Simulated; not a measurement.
**C₂H₉GeNSi: one molecule under many settings**

Aim: run C₂H₉GeNSi under a spread of inputs, and see what each costs and gives.

Program: an electronic-structure code, Gaussian basis. Level of theory: the settings change from run to run. These are calculated values, not measurements.

### 1 The geometry

The geometry comes from an earlier relaxation with PBE0-D4 in a triple-zeta def2 set; it is a stationary point, not always the lowest conformer.

SMILES `C=C[N]([SiH3])[GeH3]`, 14 atoms, charge 0, spin multiplicity 1.

Atoms are counted from 1 here; the program's logs count them from 0.

Bond lengths: C1–C2 1.334 Å, C1–H6 1.081 Å, C1–H7 1.085 Å, C2–N3 1.392 Å, C2–H8 1.089 Å, N3–Si4 1.737 Å, N3–Ge5 1.855 Å, Si4–H9 1.488 Å, Si4–H10 1.483 Å, Si4–H11 1.488 Å, Ge5–H12 1.531 Å, Ge5–H13 1.539 Å, Ge5–H14 1.539 Å. Angles: C2–C1–H6 119.8°, C2–C1–H7 123.0°, H6–C1–H7 117.2°, C1–C2–N3 126.9°, C1–C2–H8 118.2°, N3–C2–H8 115.0°, C2–N3–Si4 119.8°, C2–N3–Ge5 116.4°, Si4–N3–Ge5 123.8°, N3–Si4–H9 111.3°, N3–Si4–H10 106.7°, N3–Si4–H11 111.3°, H9–Si4–H10 109.8°, H9–Si4–H11 108.0°, H10–Si4–H11 109.8°, N3–Ge5–H12 107.4°, N3–Ge5–H13 108.5°, N3–Ge5–H14 108.6° and more.

### 2 wB97X-V/aug-cc-pVTZ

Set apart from the defaults: atoms shaken by 0.03 Å.

Input file in.yaml:

```yaml
crystal:
  periodic: [false, false, false]
  atoms:
    - {symbol: C, position_ang: [-2.093451, -0.725645, 0.401577]}
    - {symbol: C, position_ang: [-1.208696, 0.169062, -0.284566]}
    - {symbol: N, position_ang: [0.172286, 0.087150, -0.073121]}
    - {symbol: Si, position_ang: [0.907005, -0.962026, 1.014994]}
    - {symbol: Ge, position_ang: [1.131618, 1.360977, -1.186513]}
    - {symbol: H, position_ang: [-3.143845, -0.589018, 0.183689]}
    - {symbol: H, position_ang: [-1.752987, -1.454825, 1.043781]}
    - {symbol: H, position_ang: [-1.527216, 0.809371, -0.962671]}
    - {symbol: H, position_ang: [0.461121, -0.702530, 2.431095]}
    - {symbol: H, position_ang: [2.359912, -0.709516, 0.940120]}
    - {symbol: H, position_ang: [0.655853, -2.379208, 0.711076]}
    - {symbol: H, position_ang: [2.577363, 1.215898, -0.789723]}
    - {symbol: H, position_ang: [0.601828, 2.738262, -0.818634]}
    - {symbol: H, position_ang: [0.832531, 1.005055, -2.608087]}
basis:
  gaussian: {orbitals: aug-cc-pVTZ}
hamiltonian: {xc: {name: wB97X-V}}
```

Command:

```bash
$ dft run in.yaml --threads 4 --pin off --events-out ev --progress --plain --max-ram 11315MiB
```

Standard output:

```text
Functional definition: wB97X-V
  name "wB97X-V"
  cite "Mardirossian & Head-Gordon, Phys. Chem. Chem. Phys. 16, 9904 (2014) doi:10.1039/C3CP54374A"
  cite "Becke, J. Chem. Phys. 107, 8554 (1997) doi:10.1063/1.475007"
  cite "Vydrov & Van Voorhis, J. Chem. Phys. 133, 244103 (2010) doi:10.1063/1.3521275"
  parameter omega = 0.3/bohr
  parameter cx = 0.167
  parameter cx1 = 0.603
  parameter cx2 = 1.194
  parameter css0 = 0.556
  parameter css1 = -0.257
  parameter cos0 = 1.219
  parameter cos1 = -1.850
  parameter b = 6.0
  parameter c = 0.01
  exchange = spin_sum(e_x_unif_sr(omega)*poly(b97_u_x, 1 - cx, cx1, cx2)) + cx*exact_x_sr(omega) + exact_x_lr(omega)
  correlation = spin_sum(e_c_pw_same_spin*poly(b97_u_same, css0, css1))
      + integral(e_c_pw_opposite_spin*poly(b97_u_opposite, cos0, cos1)) + vv10(b, c)
1993 factors; their error is unknown
753 factors; integrals over basis functions are off by at most 2.2e-5 eV
mean field evaluation 1: about -68094.5099 eV, gradient 5.4e1 eV
mean field evaluation 2: about -68094.9856 eV, gradient 5.3e1 eV
mean field evaluation 4: about -68100.6589 eV, gradient 3.3e0 eV
mean field evaluation 8: about -68100.6876 eV, gradient 6.2e-2 eV
mean field evaluation 16: about -68100.8531 eV, gradient 1.4e-4 eV
mean field -68100.85307070 eV, -2502.6601899323 hartree, gradient 4.3e-5 eV, S^2 0.000000; 0 other end points of the search recorded, 0 dependent functions left out
reference -68100.85306666 eV, -2502.6601897838 hartree; 37, 37 occupied and 417, 417 virtual orbitals, 1993 factors
Total energy: -68100.85306666 eV, -2502.6601897838 hartree
```

Wall time 36 s (4 threads of Arm Neoverse V2, shared host); peak memory 2.4 GiB.

### 3 PBE/cc-pVTZ-DK

Input file in.yaml:

```yaml
crystal:
  periodic: [false, false, false]
  atoms:
    - {symbol: C, position_ang: [-2.073563, -0.670006, 0.381174]}
    - {symbol: C, position_ang: [-1.202828, 0.110907, -0.260062]}
    - {symbol: N, position_ang: [0.179429, 0.128028, -0.098596]}
    - {symbol: Si, position_ang: [0.928760, -0.947270, 1.041521]}
    - {symbol: Ge, position_ang: [1.116784, 1.333164, -1.152041]}
    - {symbol: H, position_ang: [-3.129712, -0.586916, 0.166415]}
    - {symbol: H, position_ang: [-1.774704, -1.401413, 1.124178]}
    - {symbol: H, position_ang: [-1.589077, 0.819134, -0.992297]}
    - {symbol: H, position_ang: [0.432160, -0.701500, 2.421983]}
    - {symbol: H, position_ang: [2.387336, -0.686006, 0.978159]}
    - {symbol: H, position_ang: [0.656866, -2.369628, 0.701220]}
    - {symbol: H, position_ang: [2.600353, 1.188466, -0.803664]}
    - {symbol: H, position_ang: [0.602988, 2.751261, -0.847557]}
    - {symbol: H, position_ang: [0.852309, 1.002481, -2.631433]}
basis:
  gaussian: {orbitals: cc-pVTZ-DK}
hamiltonian: {xc: {name: PBE}}
output: {forces: true}
```

Same command.

Standard output, cut to the lines that bear on the results:

```text
Functional definition: PBE
  name "PBE"
  cite "Perdew, Burke & Ernzerhof, Phys. Rev. Lett. 77, 3865 (1996) doi:10.1103/PhysRevLett.77.3865"
  parent pbe
[...]
1690 factors; their error is unknown
[...]
mean field -68702.49795973 eV, -2524.7702317944 hartree, gradient 2.5e-5 eV, S^2 0.000000; 0 other end points of the search recorded, 0 dependent functions left out
[...]
reference -68702.49800837 eV, -2524.7702335817 hartree; 37, 37 occupied and 256, 256 virtual orbitals, 1690 factors
Total energy: -68702.49800837 eV, -2524.7702335817 hartree
Relativity: scalar
Atom 0 at    -2.073563    -0.670006     0.381174 Å, force    -0.273375    -0.234765     0.191873 eV/Å
Atom 1 at    -1.202828     0.110907    -0.260062 Å, force     0.082976     0.210550    -0.193541 eV/Å
Atom 2 at     0.179429     0.128028    -0.098596 Å, force    -0.029255     0.135869    -0.131828 eV/Å
[...]
Atom 4 at     1.116784     1.333164    -1.152041 Å, force     0.182207     0.210942    -0.181290 eV/Å
Atom 5 at    -3.129712    -0.586916     0.166415 Å, force    -0.223145     0.006369    -0.034573 eV/Å
Atom 6 at    -1.774704    -1.401413     1.124178 Å, force     0.042730    -0.153132     0.152799 eV/Å
Atom 7 at    -1.589077     0.819134    -0.992297 Å, force    -0.063812     0.158358    -0.160634 eV/Å
Atom 8 at     0.432160    -0.701500     2.421983 Å, force    -0.067283     0.027841     0.197360 eV/Å
Atom 9 at     2.387336    -0.686006     0.978159 Å, force     0.196640     0.032684    -0.006158 eV/Å
Atom 10 at     0.656866    -2.369628     0.701220 Å, force    -0.035086    -0.203973    -0.039535 eV/Å
Atom 11 at     2.600353     1.188466    -0.803664 Å, force     0.028914    -0.010130     0.014102 eV/Å
Atom 12 at     0.602988     2.751261    -0.847557 Å, force    -0.018300     0.043877     0.010395 eV/Å
Atom 13 at     0.852309     1.002481    -2.631433 Å, force    -0.010276    -0.012042    -0.046396 eV/Å
Dipole moment:     0.135494     0.159638    -0.137017 e Å
```

Wall time 4.8 s (4 threads of Arm Neoverse V2, shared host); peak memory 0.49 GiB.

Largest force 0.408 eV/Å, dipole 1.20 D.

### 4 revPBE0/def2-TZVP

This run has charge +1, multiplicity 2, atoms shaken by 0.08 Å, D3(BJ) with three-body dispersion.

Input file in.yaml:

```yaml
crystal:
  periodic: [false, false, false]
  atoms:
    - {symbol: C, position_ang: [-2.072552, -0.602904, 0.357426]}
    - {symbol: C, position_ang: [-1.232334, 0.104097, -0.142644]}
    - {symbol: N, position_ang: [0.102846, 0.198096, 0.006292]}
    - {symbol: Si, position_ang: [0.796165, -1.093813, 0.938018]}
    - {symbol: Ge, position_ang: [1.106865, 1.396426, -1.047358]}
    - {symbol: H, position_ang: [-3.097030, -0.600143, 0.137400]}
    - {symbol: H, position_ang: [-1.759845, -1.383251, 1.049678]}
    - {symbol: H, position_ang: [-1.699833, 0.923451, -1.076319]}
    - {symbol: H, position_ang: [0.484511, -0.749349, 2.561761]}
    - {symbol: H, position_ang: [2.331140, -0.581855, 1.047033]}
    - {symbol: H, position_ang: [0.555152, -2.241655, 0.730246]}
    - {symbol: H, position_ang: [2.460240, 1.117207, -0.803310]}
    - {symbol: H, position_ang: [0.523054, 2.701008, -0.946558]}
    - {symbol: H, position_ang: [0.744969, 0.926150, -2.577001]}
basis:
  gaussian: {orbitals: def2-TZVP}
total_charge: 1
magnetization: {spin_polarized: true, initial_magnetization: 1}
hamiltonian: {xc: {name: revPBE0}, dispersion: d3bjatm}
output: {forces: true}
```

The command is unchanged.

Standard output, cut to the lines that bear on the results:

```text
Functional definition: revPBE0
  name "revPBE0"
  cite "Zhang & Yang, Phys. Rev. Lett. 80, 890 (1998) doi:10.1103/PhysRevLett.80.890"
  cite "Adamo & Barone, J. Chem. Phys. 110, 6158 (1999) doi:10.1063/1.478522"
  cite "Perdew, Burke & Ernzerhof, Phys. Rev. Lett. 77, 3865 (1996) doi:10.1103/PhysRevLett.77.3865"
[...]
1580 factors; their error is unknown
[...]
mean field -68088.94394675 eV, -2502.2225376993 hartree, gradient 6.2e-5 eV, S^2 0.767384; 0 other end points of the search recorded, 0 dependent functions left out
[...]
reference -68088.94399357 eV, -2502.2225394199 hartree; 37, 36 occupied and 195, 196 virtual orbitals, 1580 factors
Total energy: -68089.71514212 eV, -2502.2508786062 hartree
Atom 0 at    -2.072552    -0.602904     0.357426 Å, force    -6.184158    -7.990164     5.775219 eV/Å
[...]
Atom 4 at     1.106865     1.396426    -1.047358 Å, force    -1.613318    -0.967900    -3.160126 eV/Å
Atom 5 at    -3.097030    -0.600143     0.137400 Å, force    -1.268683     0.172735    -0.372065 eV/Å
Atom 6 at    -1.759845    -1.383251     1.049678 Å, force    -0.313834    -0.071047     0.409559 eV/Å
Atom 7 at    -1.699833     0.923451    -1.076319 Å, force     1.481335    -2.155542     2.886882 eV/Å
Atom 8 at     0.484511    -0.749349     2.561761 Å, force    -0.084250    -0.463417    -2.218852 eV/Å
Atom 9 at     2.331140    -0.581855     1.047033 Å, force    -1.654999    -1.057947    -0.617231 eV/Å
Atom 10 at     0.555152    -2.241655     0.730246 Å, force    -2.331561    -9.775527    -2.461305 eV/Å
Atom 11 at     2.460240     1.117207    -0.803310 Å, force     2.622535    -0.401029     0.798293 eV/Å
Atom 12 at     0.523054     2.701008    -0.946558 Å, force    -0.777022     1.834079     0.595447 eV/Å
Atom 13 at     0.744969     0.926150    -2.577001 Å, force     0.206623     0.141132     1.340160 eV/Å
Dipole moment:    -0.577831    -0.339552     0.096599 e Å
```

Run time: 10 s. Hardware: 4 threads of Arm Neoverse V2, shared host; peak memory 0.95 GiB.

Largest force 15.654 eV/Å, ⟨S²⟩ 0.767.

### 5 RPBE/aug-pcseg-2

This run has the search for lower states set to full.

Input file in.yaml:

```yaml
crystal:
  periodic: [false, false, false]
  atoms:
    - {symbol: C, position_ang: [-2.073563, -0.670006, 0.381174]}
    - {symbol: C, position_ang: [-1.202828, 0.110907, -0.260062]}
    - {symbol: N, position_ang: [0.179429, 0.128028, -0.098596]}
    - {symbol: Si, position_ang: [0.928760, -0.947270, 1.041521]}
    - {symbol: Ge, position_ang: [1.116784, 1.333164, -1.152041]}
    - {symbol: H, position_ang: [-3.129712, -0.586916, 0.166415]}
    - {symbol: H, position_ang: [-1.774704, -1.401413, 1.124178]}
    - {symbol: H, position_ang: [-1.589077, 0.819134, -0.992297]}
    - {symbol: H, position_ang: [0.432160, -0.701500, 2.421983]}
    - {symbol: H, position_ang: [2.387336, -0.686006, 0.978159]}
    - {symbol: H, position_ang: [0.656866, -2.369628, 0.701220]}
    - {symbol: H, position_ang: [2.600353, 1.188466, -0.803664]}
    - {symbol: H, position_ang: [0.602988, 2.751261, -0.847557]}
    - {symbol: H, position_ang: [0.852309, 1.002481, -2.631433]}
basis:
  gaussian: {orbitals: aug-pcseg-2}
hamiltonian: {xc: {name: RPBE}}
scf: {lower_state_search: full}
```

Same command.

Standard output:

```text
Functional definition: RPBE
  name "RPBE"
  cite "Hammer, Hansen & Nørskov, Phys. Rev. B 59, 7413 (1999) doi:10.1103/PhysRevB.59.7413"
  cite "Perdew, Burke & Ernzerhof, Phys. Rev. Lett. 77, 3865 (1996) doi:10.1103/PhysRevLett.77.3865"
  parameter kappa = 0.804
  parameter beta = 0.06672455060314922
  exchange = rpbe_x(kappa = kappa, mu = beta*pi^2/3)
  correlation = pbe_c(beta = beta)
1908 factors; their error is unknown
mean field evaluation 1: about -68091.3037 eV, gradient 8.1e1 eV
mean field evaluation 2: about -68001.6248 eV, gradient 1.8e2 eV
mean field evaluation 4: about -68104.4217 eV, gradient 2.6e1 eV
mean field evaluation 8: about -68106.0396 eV, gradient 2.8e-1 eV
mean field evaluation 16: about -68105.9716 eV, gradient 5.4e-4 eV
mean field -68105.97163175 eV, -2502.8482935811 hartree, gradient 8.3e-5 eV, S^2 0.000000; 0 other end points of the search recorded, 0 dependent functions left out
reference -68105.97171878 eV, -2502.8482967796 hartree; 37, 37 occupied and 417, 417 virtual orbitals, 1908 factors
Total energy: -68105.97171878 eV, -2502.8482967796 hartree
```

Run time: 11 s. Hardware: 4 threads of Arm Neoverse V2, shared host; peak memory 0.84 GiB.

### 6 revPBE/def2-TZVPP

This run has D4 dispersion, high accuracy.

in.yaml, as its differences from that of step 5:

```diff
@@ -18,4 +18,5 @@
 basis:
-  gaussian: {orbitals: aug-pcseg-2}
-hamiltonian: {xc: {name: RPBE}}
-scf: {lower_state_search: full}
+  gaussian: {orbitals: def2-TZVPP}
+hamiltonian: {xc: {name: revPBE}, dispersion: d4}
+accuracy: high
+output: {forces: true}
```

Launched as before.

Standard output, cut to the lines that bear on the results:

```text
Functional definition: revPBE
  name "revPBE"
  cite "Zhang & Yang, Phys. Rev. Lett. 80, 890 (1998) doi:10.1103/PhysRevLett.80.890"
  cite "Perdew, Burke & Ernzerhof, Phys. Rev. Lett. 77, 3865 (1996) doi:10.1103/PhysRevLett.77.3865"
[...]
5537 factors; integrals over basis functions are off by at most 2.7e-8 eV
[...]
mean field -68100.70300351 eV, -2502.6546750645 hartree, gradient 1.1e-8 eV, S^2 0.000000; 0 other end points of the search recorded, 0 dependent functions left out
[...]
reference -68100.70300951 eV, -2502.6546752852 hartree; 37, 37 occupied and 272, 272 virtual orbitals, 5537 factors
Total energy: -68101.75537775 eV, -2502.6933491046 hartree
Atom 0 at    -2.073563    -0.670006     0.381174 Å, force    -0.355535    -0.341481     0.284082 eV/Å
Atom 1 at    -1.202828     0.110907    -0.260062 Å, force     0.056590     0.318907    -0.301220 eV/Å
[...]
Atom 4 at     1.116784     1.333164    -1.152041 Å, force     0.197431     0.218432    -0.186472 eV/Å
Atom 5 at    -3.129712    -0.586916     0.166415 Å, force    -0.241844     0.006201    -0.036821 eV/Å
Atom 6 at    -1.774704    -1.401413     1.124178 Å, force     0.047721    -0.155873     0.156132 eV/Å
Atom 7 at    -1.589077     0.819134    -0.992297 Å, force    -0.070555     0.159908    -0.163028 eV/Å
Atom 8 at     0.432160    -0.701500     2.421983 Å, force    -0.058739     0.026291     0.155425 eV/Å
Atom 9 at     2.387336    -0.686006     0.978159 Å, force     0.158189     0.029003    -0.007628 eV/Å
Atom 10 at     0.656866    -2.369628     0.701220 Å, force    -0.032551    -0.161312    -0.035992 eV/Å
Atom 11 at     2.600353     1.188466    -0.803664 Å, force     0.169996    -0.023408     0.046695 eV/Å
Atom 12 at     0.602988     2.751261    -0.847557 Å, force    -0.069244     0.173962     0.038578 eV/Å
Atom 13 at     0.852309     1.002481    -2.631433 Å, force    -0.038316    -0.043217    -0.182626 eV/Å
Dipole moment:     0.134241     0.154859    -0.132486 e Å
```

Run time: 33 s. Hardware: 4 threads of Arm Neoverse V2, shared host; peak memory 2.8 GiB.

Largest force 0.569 eV/Å, dipole 1.17 D.

(Part 1 of 2 ends here.)
